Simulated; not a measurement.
# NbTe4: one candidate structure, part 4 of 4

Where does NbTe4 go from the start given, structure reported for this formula (P4cc, No. 103)?

DFT PBE, scalar-relativistic, plane waves, PAW. Earlier steps stand in the parts before.

## Step 5: Changed: mp_grid.shift [0.5, 0.5, 0.5]

Contents of input.yaml:

```yaml
crystal:
  lattice:
    - [6.6232390217, 0.0, 0.0]
    - [0.0, 6.6232390217, 0.0]
    - [0.0, 0.0, 6.9302847381]
  atoms:
    - { symbol: Nb, position: [0.0, 0.0, 0.25] }
    - { symbol: Nb, position: [0.0, 0.0, 0.75] }
    - { symbol: Te, position: [0.1404640358, 0.3225125377, 0.0] }
    - { symbol: Te, position: [0.6774874623, 0.1404640358, 0.0] }
    - { symbol: Te, position: [0.8595359642, 0.6774874623, 0.0] }
    - { symbol: Te, position: [0.3225125377, 0.8595359642, 0.0] }
    - { symbol: Te, position: [0.8595359642, 0.3225125377, 0.5] }
    - { symbol: Te, position: [0.3225125377, 0.1404640358, 0.5] }
    - { symbol: Te, position: [0.1404640358, 0.6774874623, 0.5] }
    - { symbol: Te, position: [0.6774874623, 0.8595359642, 0.5] }
basis:
  ecutwfc: 420
kpoints:
  mp_grid: { grid: [6, 6, 6], shift: [0.5, 0.5, 0.5] }
hamiltonian:
  xc: pbe
scf:
  occupations: { method: gaussian, width: 0.1 }
output:
  forces: true
  eigenvalues: true
  stress: true
```

The run is started by

```sh
$ dft run input.yaml --threads 1 --pin off --max-ram 2560MiB --backend cpu --events-out ev --progress --plain --runs-dir out
```

The log of the run, shortened:

```text
Warning: RAYON_NUM_THREADS=1 ignored (pool sized by the plan → 1); use --threads N
[...]
Pseudopotentials: kind: paw
Pseudopotential: Nb, paw, valence charge 13, recommended cutoff 420 eV (normal), Nb.paw
Pseudopotential: Te, paw, valence charge 16, recommended cutoff 420 eV (normal), Te.paw
Functional definition: PBE
[...]
Crystal: 10 atoms, lattice volume = 304.013 Å³
[...]
  atom   5  Te     0.00239318     0.00440849     0.00000000
  atom   6  Te    -0.00440849     0.00239318     0.00000000
  atom   7  Te     0.00239318    -0.00440849     0.00000000
  atom   8  Te    -0.00440849    -0.00239318     0.00000000
[...]
--- Stress (GPa, compression-positive) ---
       -0.064568       0.000000       0.000000
        0.000000      -0.064568       0.000000
        0.000000       0.000000       0.133357
  P = ⅓ Tr σ = 0.0014 GPa (0.014 kbar)
--- Band table (eV; the first three rows and the last of 18) ---
[...]
```

Wall time 34 s (1 thread of Arm Neoverse V1, shared host); peak memory 0.7 GiB.

| run | ending | energy change | pressure (GPa) | gap (eV) | force (eV/Å) | cycles | time |
| --- | --- | --- | --- | --- | --- | --- | --- |
| step 4 | converged | 0 | 0.0 | 0.00 | 0.00 | - | 5.3 min |
| variant | converged | +1.2 meV/atom | 0.0 | 0.00 | 0.01 | 7 | 34 s |

Changing the k-point mesh moves the energy by +1.2 meV/atom. Sampling errors of the energy have no fixed sign.

## Step 6: Results

The summary covers parts 1 to 4. Changes of volume or cell count from the first structure of part 1.

Formation energies count from the elements, computed with the same settings in runs not shown here.

```
                          quantity                                                                      value
                              cell  a = 6.623 Å, b = 6.623 Å, c = 6.930 Å, α = 90.00°, β = 90.00°, γ = 90.00°
                       space group                                                           P4/mcc (No. 124)
                            volume                                                              30.40 Å³/atom
                   gap on the mesh                                                               none (metal)
formation energy from the elements                                                             -0.321 eV/atom
```

The structure ended in another space group than at the start: P4cc to P4/mcc. With -0.32 eV/atom it lies under the elements, which doesn't yet make it stable against other compounds of them. Spin-orbit coupling is left out for Te.
